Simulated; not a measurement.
**Cs2NaBiBr6: one candidate structure**

Aim: relax Cs2NaBiBr6 from this start, structure listed in a database for this formula (Fm-3m, No. 225), and see where it ends.

Method: DFT PBE, scalar-relativistic, plane waves, PAW.

## (1) The system as given

Symmetry: Fm-3m, No. 225, cubic system. Conventional cell: a = 11.650 Å, b = 11.650 Å, c = 11.650 Å, α = 90.00°, β = 90.00°, γ = 90.00°. Around Cs (site symmetry -43m) lie 12 Br at 4.12 Å. Around Na (site symmetry m-3m) lie 6 Br at 2.95 Å. Bi (site symmetry m-3m) has 6 Br at 2.87 Å in its first shell of neighbours. Around Br (site symmetry 4mm) lie 1 Bi at 2.87 Å and 1 Na at 2.95 Å and 4 Cs at 4.12 Å.

Coordinates:

```
Cs Na Bi Br
1.0
     0.00000    5.82507    5.82507
     5.82507    0.00000    5.82507
     5.82507    5.82507    0.00000
Cs Na Bi Br
2 1 1 6
Direct
  0.75000 0.75000 0.75000
  0.25000 0.25000 0.25000
  0.50000 0.50000 0.50000
  0.00000 0.00000 0.00000
  0.75344 0.24656 0.24656
  0.24656 0.24656 0.75344
  0.24656 0.75344 0.75344
  0.24656 0.75344 0.24656
  0.75344 0.24656 0.75344
  0.75344 0.75344 0.24656
```

## (2) A first look at the start

Input file input.yaml:

```yaml
crystal:
  lattice:
    - [0.0, 5.825071, 5.825071]
    - [5.825071, 0.0, 5.825071]
    - [5.825071, 5.825071, 0.0]
  atoms:
    - { symbol: Cs, position: [0.75, 0.75, 0.75] }
    - { symbol: Cs, position: [0.25, 0.25, 0.25] }
    - { symbol: Na, position: [0.5, 0.5, 0.5] }
    - { symbol: Bi, position: [0.0, 0.0, 0.0] }
    - { symbol: Br, position: [0.75344, 0.24656, 0.24656] }
    - { symbol: Br, position: [0.24656, 0.24656, 0.75344] }
    - { symbol: Br, position: [0.24656, 0.75344, 0.75344] }
    - { symbol: Br, position: [0.24656, 0.75344, 0.24656] }
    - { symbol: Br, position: [0.75344, 0.24656, 0.75344] }
    - { symbol: Br, position: [0.75344, 0.75344, 0.24656] }
basis:
  ecutwfc: 420
kpoints:
  mp_grid: { grid: [4, 4, 4] }
hamiltonian:
  xc: pbe
scf:
  occupations: { method: gaussian, width: 0.1 }
  lower_state_search: "off"
output:
  forces: true
  stress: true
  eigenvalues: true
```

The run is started by

```bash
> dft run input.yaml --threads 1 --pin off --max-ram 2560MiB --backend cpu --events-out ev --progress --plain --runs-dir out
```

The program printed, shortened:

```text
[...]
SCF converged after 7 iterations
Free energy (F): -41937.446556 eV
[...]
E sigma→0 (E₀):  -41937.446556 eV
Fermi energy:    3.380707 eV
[...]
--- Forces (eV/Å), atoms counted from 1 ---
  atom   1  Cs     0.00000000     0.00000000     0.00000000
  atom   2  Cs     0.00000000    -0.00000000     0.00000000
  atom   3  Na     0.00000000     0.00000000     0.00000000
  atom   4  Bi    -0.00000000     0.00000000    -0.00000000
  atom   5  Br     0.01708902    -0.00000000    -0.00000000
  atom   6  Br     0.00000000    -0.00000000     0.01708902
  atom   7  Br    -0.01708902     0.00000000     0.00000000
  atom   8  Br     0.00000000     0.01708902     0.00000000
[...]
--- Stress (GPa, compression-positive) ---
        0.011210       0.000000       0.000000
       -0.000000       0.011210       0.000000
        0.000000      -0.000000       0.011210
  P = ⅓ Tr σ = 0.0112 GPa (0.112 kbar)
--- Band table (eV; the first three rows and the last of 8) ---
[...]
```

Run time: 14 s. Hardware: 1 thread of Intel Xeon Platinum 8375C at 2.90GHz (Ice Lake), shared host; peak memory 0.7 GiB.

Read-out: pressure 0.0 GPa, largest force 0.02 eV/Å, gap on this mesh 3.04 eV.

## (3) The relaxation

Changes to input.yaml since step 2:

```diff
@@ -23,4 +23,3 @@
 scf:
-  occupations: { method: gaussian, width: 0.1 }
-  lower_state_search: "off"
+  occupations: { method: gaussian, width: 0.02 }
 output:
@@ -29 +28,6 @@
   eigenvalues: true
+relax:
+  adjacent_minimum: "off"
+  f_tol: 0.01
+  max_steps: 80
+  cell: { stress_tol: 0.05 }
```

The run is started by

```bash
> dft run input.yaml --threads 1 --pin off --max-ram 2560MiB --backend cpu --events-out ev --progress --plain --runs-dir out
```

The program printed:

```text
Warning: RAYON_NUM_THREADS=1 ignored (pool sized by the plan → 1); use --threads N
Engine: dft, x86_64-unknown-linux-gnu
Pseudopotentials: kind: paw
Pseudopotential: Cs, paw, valence charge 9, recommended cutoff 420 eV (normal), Cs.paw
Pseudopotential: Na, paw, valence charge 9, recommended cutoff 420 eV (normal), Na.paw
Pseudopotential: Bi, paw, valence charge 15, recommended cutoff 420 eV (normal), Bi.paw
Pseudopotential: Br, paw, valence charge 7, recommended cutoff 420 eV (normal), Br.paw
Functional definition: PBE
  parameter kappa = 0.804
  parameter beta = 0.06672455060314922
  exchange = pbe_x(kappa = kappa, mu = beta*pi^2/3)
  correlation = pbe_c(beta = beta)
Crystal: 10 atoms, lattice volume = 395.306 Å³
Basis set: ecut = 420 eV, 7727 PW (Γ), exchange–correlation on 120×120×120 points (8 copies of the dense FFT grid, shifted against one another)
Bands: 52, of which v1, the nominal top of the filled ones, is band 42 counted from 1 (41 counted from 0)
Symmetry: 48 space group operations
Space group: Fm-3m (ITA 225), of the structure as read, at distance tolerance 7.3e-5 Å
k-points: 8 of 64
Non-local potential: Cs, projectors of the file, l = 0: 3, l = 1: 2, l = 2: 2, l = 3: 2
Non-local potential: Na, projectors of the file, l = 0: 3, l = 1: 2, l = 2: 1
Non-local potential: Bi, projectors of the file, l = 0: 2, l = 1: 2, l = 2: 2, l = 3: 2
Non-local potential: Br, projectors of the file, l = 0: 2, l = 1: 2, l = 2: 2
PAW form: soft (Blöchl's): semilocal exchange-correlation on the pseudo side does not see the compensation charge
PAW one-centre angular grid: Cs, 194 points (default); XC on 64 Gauss nodes
PAW one-centre angular grid: Na, 110 points (default); XC on 64 Gauss nodes
PAW one-centre angular grid: Bi, 590 points (default); XC on 64 Gauss nodes
PAW one-centre angular grid: Br, 110 points (default); XC on 64 Gauss nodes
Initial density: superposition of atomic densities (neutral atoms: chi_scale 0, normalization atom), corrected by the library's trained network
Initial wavefunctions: pseudopotential atomic-orbital guess
Functional: x = pbe(κ = 0.804, μ = 0.2195149727645171), c = pbe(β = 0.06672455060314922)
SCF iter   1: F=—  HF=-41937.442787 eV  |F-HF|=—  |Δ(HF+E_count)|=         —  Δρ=5.13e-4  dr2=1.32e-3  ethr=1.77e-3  ⟨swp⟩=13.9  Hψ=2419  notcnv=0  defer=2
preconditioner: auto → Resta (q_TF=auto, 2.108 Å⁻¹)  ε∞=3.0  [insulator: Δε(μ)=3.038 eV  Ē_g=10.457 eV  σ=0.020 eV  W_gap=1.00  n_scr=58 (ndim 8)  ℏωp=14.7 eV  f_vac=0.045  D(μ)=0.00/eV (n_scr^D=0)  ε∞_Penn≈3.0]
SCF iter   2: F=—  HF=-41937.446483 eV  |F-HF|=—  |Δ(HF+E_count)|=   3.70e-3  Δρ=2.69e-4  dr2=4.30e-4  ethr=1.57e-6  ⟨swp⟩=3.1  Hψ=1069  notcnv=0  defer=31
SCF iter   3: F=—  HF=-41937.446516 eV  |F-HF|=—  |Δ(HF+E_count)|=   3.32e-5  Δρ=1.63e-4  dr2=1.13e-4  ethr=5.11e-7  ⟨swp⟩=1.8  Hψ=619  notcnv=0  defer=31
SCF iter   4: F=—  HF=-41937.446652 eV  |F-HF|=—  |Δ(HF+E_count)|=   1.36e-4  Δρ=4.75e-5  dr2=1.20e-5  ethr=1.35e-7  ⟨swp⟩=2.0  Hψ=706  notcnv=0  defer=31
SCF iter   5: F=—  HF=-41937.446556 eV  |F-HF|=—  |Δ(HF+E_count)|=   9.61e-5  Δρ=2.33e-5  dr2=3.49e-6  ethr=1.43e-8  ⟨swp⟩=2.0  Hψ=701  notcnv=0  defer=31
SCF iter   6: F=—  HF=-41937.446556 eV  |F-HF|=—  |Δ(HF+E_count)|=   5.58e-7  Δρ=8.04e-6  dr2=3.81e-7  ethr=4.16e-9  ⟨swp⟩=2.8  Hψ=687  notcnv=0  defer=31
SCF iter   7: F=-41937.446556 eV  HF=-41937.446556 eV  |F-HF|=1.58e-8  |Δ(HF+E_count)|=   9.16e-8  Δρ=1.82e-6  dr2=2.19e-8  ethr=1.19e-10  ⟨swp⟩=15.0  Hψ=2238  notcnv=0
SCF 1 converged in 7 iterations: F = -41937.446556 eV  dr2 = 2.19e-8
relax step   1: F+E_penalty+E_count = -41937.44655553 eV  Δ(F+E_penalty+E_count) = +0.000e0 eV  max|allowed force component| = 1.709e-2 eV/Å  Δτ_max = 0.0000 Å  P = +0.011 GPa  Ω = 395.306 Å³  (7 SCF iters, dr2 threshold 1.00e-7 eV, accepted)
Crystal: 10 atoms, lattice volume = 395.404 Å³
Basis set: ecut = 420 eV, 7799 PW (Γ), exchange–correlation on 120×120×120 points (8 copies of the dense FFT grid, shifted against one another)
Initial density: handed on by an earlier stage of this run
Initial wavefunctions: those handed on with the density
iter 1 solved again at ethr=7.50e-9 eV; its pass at ethr=3.10e-3 eV (dr2=6.30e-6 eV) is discarded
SCF iter   1: F=—  HF=-41937.446642 eV  |F-HF|=—  |Δ(HF+E_count)|=         —  Δρ=5.02e-5  dr2=5.76e-6  ethr=7.50e-9  ⟨swp⟩=4.0  Hψ=2060  notcnv=0
preconditioner: auto → Resta (q_TF=auto, 2.107 Å⁻¹)  ε∞=3.0  [insulator: Δε(μ)=3.036 eV  Ē_g=10.452 eV  σ=0.020 eV  W_gap=1.00  n_scr=58 (ndim 8)  ℏωp=14.7 eV  f_vac=0.046  D(μ)=0.00/eV (n_scr^D=0)  ε∞_Penn≈3.0]
SCF iter   2: F=—  HF=-41937.446655 eV  |F-HF|=—  |Δ(HF+E_count)|=   1.31e-5  Δρ=2.68e-5  dr2=1.51e-6  ethr=6.86e-9  ⟨swp⟩=2.0  Hψ=479  notcnv=0
SCF iter   3: F=—  HF=-41937.446655 eV  |F-HF|=—  |Δ(HF+E_count)|=   2.75e-7  Δρ=2.29e-6  dr2=2.95e-8  ethr=1.80e-9  ⟨swp⟩=2.1  Hψ=644  notcnv=0
SCF iter   4: F=-41937.446655 eV  HF=-41937.446655 eV  |F-HF|=1.84e-9  |Δ(HF+E_count)|=  9.60e-10  Δρ=7.19e-7  dr2=2.10e-9  ethr=2.17e-11  ⟨swp⟩=8.5  Hψ=2029  notcnv=0
SCF 2 converged in 4 iterations: F = -41937.446655 eV  dr2 = 2.10e-9
relax step   2: F+E_penalty+E_count = -41937.44665453 eV  Δ(F+E_penalty+E_count) = -9.899e-5 eV  max|allowed force component| = 1.559e-3 eV/Å  Δτ_max = 0.0023 Å  P = -0.017 GPa  Ω = 395.404 Å³  energy of the carried Pulay correction = -5.287e-6 eV  (4 SCF iters, dr2 threshold 1.83e-8 eV, accepted)
Initial wavefunctions: pseudopotential atomic-orbital guess (no wavefunctions were taken with the density)
iter 1 solved again at ethr=7.39e-7 eV; its pass at ethr=3.10e-3 eV (dr2=6.21e-4 eV) is discarded
SCF iter   1: F=—  HF=-41937.446662 eV  |F-HF|=—  |Δ(HF+E_count)|=         —  Δρ=1.62e-5  dr2=4.55e-8  ethr=7.39e-7  ⟨swp⟩=4.5  Hψ=3716  notcnv=0
eigensolver tolerance schedule: the retry pair's looser diagonalisation over-reported the residual by 13658.31 of it (diagonalisation noise at an unbounded share of the residual, at the tolerance the schedule requests for it); recorded, not acted on — ethr = c·dr2/N_el stays at c = 1.0e-1
preconditioner: auto → Resta (q_TF=auto, 2.107 Å⁻¹)  ε∞=3.0  [insulator: Δε(μ)=3.035 eV  Ē_g=10.452 eV  σ=0.020 eV  W_gap=1.00  n_scr=58 (ndim 8)  ℏωp=14.7 eV  f_vac=0.046  D(μ)=0.00/eV (n_scr^D=0)  ε∞_Penn≈3.0]
SCF iter   2: F=—  HF=-41937.446643 eV  |F-HF|=—  |Δ(HF+E_count)|=   1.92e-5  Δρ=8.21e-6  dr2=1.95e-8  ethr=5.41e-11  ⟨swp⟩=4.0  Hψ=1241  notcnv=0
SCF iter   3: F=—  HF=-41937.446653 eV  |F-HF|=—  |Δ(HF+E_count)|=   1.01e-5  Δρ=4.70e-6  dr2=3.54e-9  ethr=2.32e-11  ⟨swp⟩=2.0  Hψ=591  notcnv=0
SCF iter   4: F=—  HF=-41937.446658 eV  |F-HF|=—  |Δ(HF+E_count)|=   5.03e-6  Δρ=2.06e-7  dr2=2.09e-10  ethr=4.21e-12  ⟨swp⟩=2.0  Hψ=744  notcnv=0
SCF iter   5: F=-41937.446658 eV  HF=-41937.446658 eV  |F-HF|=6.55e-11  |Δ(HF+E_count)|=    0.00e0  Δρ=9.44e-8  dr2=4.11e-11  ethr=1.00e-12  ⟨swp⟩=7.9  Hψ=1719  notcnv=0
SCF 3 converged in 5 iterations: F = -41937.446658 eV  dr2 = 4.11e-11
relax step   3: F+E_penalty+E_count = -41937.44665799 eV  Δ(F+E_penalty+E_count) = -3.459e-6 eV  max|allowed force component| = 1.555e-3 eV/Å  Δτ_max = 0.0000 Å  P = -0.017 GPa  Ω = 395.404 Å³  stress off target by 1.71e-2 GPa  SCF on the basis re-selected at this cell (its energy is not comparable with the rows above)  (5 SCF iters)
basis re-selected at this cell: Δ(F+E_penalty+E_count) = -3.459e-6 eV, ΔP = -0.000 GPa vs the last step (what re-selecting the basis moved, of the pressure what is left beyond the Pulay correction that the steps carried, after the strain that the cell walked since its last selection, with what the two solves' SCF thresholds leave and, on support functions, any second-order correction that the steps lacked; it is no measure of the basis error at this ecutwfc). This SCF's stress stands 1.71e-2 GPa from its target on what of the cell is left free (relax.cell.stress_tol is 5.00e-2 GPa) and its largest allowed force component is 1.56e-3 eV/Å (relax.f_tol is 1.00e-2 eV/Å): within both
SCF converged after 5 iterations
Free energy (F): -41937.446658 eV
Harris-Foulkes:  -41937.446658 eV  (|F-HF|=6.55e-11)
Internal energy: -41937.446658 eV  (E = F + TS)
E sigma→0 (E₀):  -41937.446658 eV
Fermi energy:    3.369738 eV
--- Per-component energies (eV) ---
  E_band       = -672.011415
  E_kinetic    = 1504.796206
  E_local      = -5743.473978  (includes V_loc(G=0)·N_el)
  E_nonlocal   = 1159.572883
  E_hartree    = 1956.737869
  E_xc         = -2127.233948
  E_vxc        = -1069.745727  (∫ρ·V_xc dr)
  E_paw        = -34538.872044  (= ΣΔE_a)
  E_vpaw       = -436.635952  (= ΣTr[D̂ρ^β])
  E_aug_tail   = -0.000494  (compensation charges beyond the density's cutoff)
  E_ewald      = -4148.973152
  E_smearing   = -0.000000  (= −TS)
  E_closure    = -0.000000  (closes the sum)
  Σ components = -41937.446658   (vs F -41937.446658, Δ=0.00e0)
--- Forces (eV/Å), atoms counted from 1 ---
  atom   1  Cs     0.00000000     0.00000000     0.00000000
  atom   2  Cs    -0.00000000    -0.00000000    -0.00000000
  atom   3  Na     0.00000000     0.00000000     0.00000000
  atom   4  Bi    -0.00000000     0.00000000    -0.00000000
  atom   5  Br    -0.00155508     0.00000000     0.00000000
  atom   6  Br     0.00000000     0.00000000    -0.00155508
  atom   7  Br     0.00155508     0.00000000    -0.00000000
  atom   8  Br     0.00000000    -0.00155508     0.00000000
  atom   9  Br    -0.00000000     0.00155508    -0.00000000
  atom  10  Br    -0.00000000    -0.00000000     0.00155508
  max |Σ_I F_I| component: 9.40e-18 eV/Å
--- Stress (GPa, compression-positive) ---
       -0.017133      -0.000000      -0.000000
       -0.000000      -0.017133       0.000000
       -0.000000      -0.000000      -0.017133
  P = ⅓ Tr σ = -0.0171 GPa (-0.171 kbar)
--- Band table (eV; the first three rows and the last of 8) ---
  k-point 0: bands = ["-48.3475", "-20.3155", "-20.3155", "-20.2916", "-20.2916", "-20.2916", "-20.2663", "-20.2663", "-20.2663", "-17.9971", "-17.9939", "-11.5711", "-11.0350", "-11.0350", "-11.0350", "-10.8634", "-10.8634", "-7.4195", "-4.8387", "-4.8387", "-4.8387", "-4.7997", "-4.7997", "-4.7997", "-0.9703", "-0.9703", "-0.9703", "0.4786", "0.4786", "0.4786", "0.8282", "1.0088", "1.0088", "1.2408", "1.2408", "1.2408", "1.3781", "1.3781", "1.3781", "1.7447", "1.7447", "1.7447", "5.3468", "5.3468", "5.3468", "6.4111", "7.5324", "7.5324", "7.9942", "8.2563", "8.2563", "8.2563"]
  k-point 1: bands = ["-48.3475", "-20.3155", "-20.3155", "-20.2916", "-20.2916", "-20.2916", "-20.2663", "-20.2662", "-20.2662", "-17.9966", "-17.9943", "-11.5432", "-11.0778", "-11.0209", "-11.0209", "-10.8794", "-10.8794", "-7.3913", "-4.8276", "-4.8276", "-4.8136", "-4.7997", "-4.7997", "-4.7864", "-1.1278", "-0.8616", "-0.8616", "0.4470", "0.5411", "0.5411", "0.8137", "0.8278", "0.8278", "1.1103", "1.1103", "1.3060", "1.3936", "1.3936", "1.4781", "1.6185", "1.6185", "1.6660", "5.1182", "5.6784", "5.6784", "6.8981", "7.8307", "7.8307", "8.1189", "8.5317", "8.5317", "8.5704"]
  k-point 2: bands = ["-48.3475", "-20.3155", "-20.3155", "-20.2916", "-20.2916", "-20.2916", "-20.2663", "-20.2662", "-20.2662", "-17.9954", "-17.9954", "-11.5096", "-11.1261", "-11.0027", "-11.0027", "-10.8996", "-10.8996", "-7.3632", "-4.8082", "-4.8082", "-4.8080", "-4.8080", "-4.7811", "-4.7800", "-1.2608", "-0.7233", "-0.7233", "0.4324", "0.5217", "0.5217", "0.6875", "0.8048", "0.8048", "0.8651", "0.8651", "1.4242", "1.4242", "1.4386", "1.5080", "1.5080", "1.5200", "1.6748", "4.8874", "6.0144", "6.0144", "7.6535", "7.8636", "8.3062", "8.3062", "8.4814", "8.4814", "9.2624"]
  k-point 7: bands = ["-48.3475", "-20.3155", "-20.3155", "-20.2916", "-20.2916", "-20.2916", "-20.2663", "-20.2663", "-20.2662", "-17.9953", "-17.9953", "-11.4940", "-11.0750", "-11.0391", "-11.0391", "-10.9189", "-10.8861", "-7.3478", "-4.7987", "-4.7981", "-4.7981", "-4.7974", "-4.7806", "-4.7801", "-0.9757", "-0.8473", "-0.8473", "0.3754", "0.4439", "0.4439", "0.6077", "0.9295", "0.9820", "0.9820", "1.1271", "1.1335", "1.1335", "1.2153", "1.2179", "1.5244", "1.5244", "1.8520", "5.6187", "5.8556", "5.8556", "8.3884", "8.3884", "8.5826", "8.5911", "8.8251", "8.8251", "9.1092"]
--- Relaxed structure (2 steps of the walk, 2 accepted, 1 SCFs on fresh bases) ---
  F+E_penalty+E_count = -41937.44665799 eV   max|allowed force component| = 1.555e-3 eV/Å   (the final SCF, on the basis selected at the relaxed cell)
  cell:  # Å, volume = 395.4039 Å³
    - [-4.458450528783641e-35, 5.8255507912149, 5.8255507912149]
    - [5.8255507912149, -6.369215041119487e-36, 5.8255507912149]
    - [5.8255507912149, 5.8255507912149, -2.5476860164477947e-35]
  atoms:
    - { symbol: Cs, position: [0.7499999999999999, 0.7499999999999999, 0.7499999999999999] }
    - { symbol: Cs, position: [0.25, 0.25, 0.25] }
    - { symbol: Na, position: [0.5, 0.5, 0.5] }
    - { symbol: Bi, position: [3.7225371930591226e-20, 1.4890148772236487e-20, -2.978029754447298e-20] }
    - { symbol: Br, position: [0.7532443541827033, 0.2467556458172967, 0.2467556458172967] }
    - { symbol: Br, position: [0.2467556458172967, 0.2467556458172967, 0.7532443541827033] }
    - { symbol: Br, position: [0.2467556458172967, 0.7532443541827033, 0.7532443541827032] }
    - { symbol: Br, position: [0.2467556458172967, 0.7532443541827033, 0.2467556458172967] }
    - { symbol: Br, position: [0.7532443541827033, 0.2467556458172967, 0.7532443541827032] }
    - { symbol: Br, position: [0.7532443541827033, 0.7532443541827033, 0.2467556458172967] }
```

It took 42 s on 1 thread of Intel Xeon Platinum 8375C at 2.90GHz (Ice Lake), shared host; peak memory 0.73 GiB.

The steps of the relaxation:

```
step  E - E(step 1) (eV/cell)  largest force component (eV/Å)  pressure (GPa)  volume (Å³)
   1                   0.0000                          0.0171            0.01       395.31
   2                  -0.0001                          0.0016           -0.02       395.40
   3                  -0.0001                          0.0016           -0.02       395.40
```

Step 1 is the start. Step 3 repeats the geometry before it on a plane-wave basis chosen anew for that cell, so its energy need not be comparable with the rows above.

Lengths and angles in the start's conventional setting:

|  | before | after | change |
| --- | --- | --- | --- |
| a (Å) | 11.650 | 11.651 | 0.0 % |
| b (Å) | 11.650 | 11.651 | 0.0 % |
| c (Å) | 11.650 | 11.651 | 0.0 % |
| volume (Å³/atom) | 39.53 | 39.54 | 0.0 % |
| shortest distance (Å) | 2.872 | 2.875 | +0.1 % |
| space group (0.01 Å) | Fm-3m | Fm-3m | same |

Forces and stress were held to the start's 48 operations: a distortion of lower symmetry was not tested.

## (4) The same system, input altered

Input file input.yaml:

```yaml
crystal:
  lattice:
    - [0.0, 5.8255507912, 5.8255507912]
    - [5.8255507912, 0.0, 5.8255507912]
    - [5.8255507912, 5.8255507912, 0.0]
  atoms:
    - { symbol: Cs, position: [0.75, 0.75, 0.75] }
    - { symbol: Cs, position: [0.25, 0.25, 0.25] }
    - { symbol: Na, position: [0.5, 0.5, 0.5] }
    - { symbol: Bi, position: [0.0, 0.0, 0.0] }
    - { symbol: Br, position: [0.7532443542, 0.2467556458, 0.2467556458] }
    - { symbol: Br, position: [0.2467556458, 0.2467556458, 0.7532443542] }
    - { symbol: Br, position: [0.2467556458, 0.7532443542, 0.7532443542] }
    - { symbol: Br, position: [0.2467556458, 0.7532443542, 0.2467556458] }
    - { symbol: Br, position: [0.7532443542, 0.2467556458, 0.7532443542] }
    - { symbol: Br, position: [0.7532443542, 0.7532443542, 0.2467556458] }
basis:
  ecutwfc: 420
kpoints:
  mp_grid: { grid: [1, 1, 1] }
hamiltonian:
  xc: pbe
scf:
  occupations: { method: gaussian, width: 0.02 }
  eigensolver: { kind: davidson }
output:
  forces: true
  eigenvalues: true
  stress: true
```

The run is started by

```bash
> dft run input.yaml --threads 1 --pin off --max-ram 2560MiB --backend cpu --events-out ev --progress --plain --runs-dir out
```

The program printed, shortened:

```text
Warning: RAYON_NUM_THREADS=1 ignored (pool sized by the plan → 1); use --threads N
[...]
[... 6 set-up lines as earlier in the session ...]
[...]
Crystal: 10 atoms, lattice volume = 395.404 Å³
Basis set: ecut = 420 eV, 7799 PW (Γ), exchange–correlation on 120×120×120 points (8 copies of the dense FFT grid, shifted against one another)
Bands: 52, of which v1, the nominal top of the filled ones, is band 42 counted from 1 (41 counted from 0)
[... 1 set-up line as earlier in the session ...]
[...]
SCF iter   8: F=-41935.222874 eV  HF=-41935.222874 eV  |F-HF|=7.49e-10  |Δ(HF+E_count)|=   1.36e-7  Δρ=1.61e-6  dr2=1.68e-8  ethr=1.88e-10  ⟨swp⟩=4.0  Hψ=133  notcnv=0
[...]
SCF converged after 8 iterations
Free energy (F): -41935.222874 eV
[...]
E sigma→0 (E₀):  -41935.222874 eV
Fermi energy:    3.711597 eV
[...]
--- Forces (eV/Å), atoms counted from 1 ---
  atom   1  Cs    -0.00000000    -0.00000000     0.00000000
  atom   2  Cs    -0.00000000    -0.00000000     0.00000000
  atom   3  Na    -0.00000000    -0.00000000    -0.00000000
  atom   4  Bi     0.00000000    -0.00000000     0.00000000
  atom   5  Br    -0.26956325     0.00000000     0.00000000
  atom   6  Br     0.00000000    -0.00000000    -0.26956325
  atom   7  Br     0.26956325    -0.00000000    -0.00000000
  atom   8  Br    -0.00000000    -0.26956325    -0.00000000
[...]
--- Stress (GPa, compression-positive) ---
        2.328689       0.000000       0.000000
        0.000000       2.328689      -0.000000
       -0.000000      -0.000000       2.328689
  P = ⅓ Tr σ = 2.3287 GPa (23.287 kbar)
--- Band table (eV) ---
[...]
```

Run time: 3.4 s. Hardware: 1 thread of Intel Xeon Platinum 8375C at 2.90GHz (Ice Lake), shared host; peak memory 0.58 GiB.

## (5) A look at that input

The run converged and reported no error. That alone doesn't make the input a sound one.

In the input, kpoints.mp_grid.grid is [1, 1, 1]. One k-point can't sample the Brillouin zone of so small a cell.

To undo it: set kpoints.mp_grid.grid to [4, 4, 4].

```tsv
run	ending	energy change	pressure (GPa)	gap (eV)	force (eV/Å)	cycles	time
step 3	converged	0	0.0	3.04	0.00	-	42 s
altered	converged	+222.4 meV/atom	2.3	3.50	0.27	8	3.4 s
```

Changing the k-point mesh and solver moves the energy by +222.4 meV/atom, and the pressure goes from 0.0 to 2.3 GPa, the gap on the mesh goes from 3.04 to 3.50 eV and the largest force goes from 0.00 to 0.27 eV/Å. The energy is not variational in the mesh, so the sign tells nothing. The other settings changed steer the path, not the converged energy, so the shift is the mesh's. A gap read on a mesh depends on which points the mesh holds, and a coarse mesh shifts the density too.

(Part 1 of 2 ends here.)
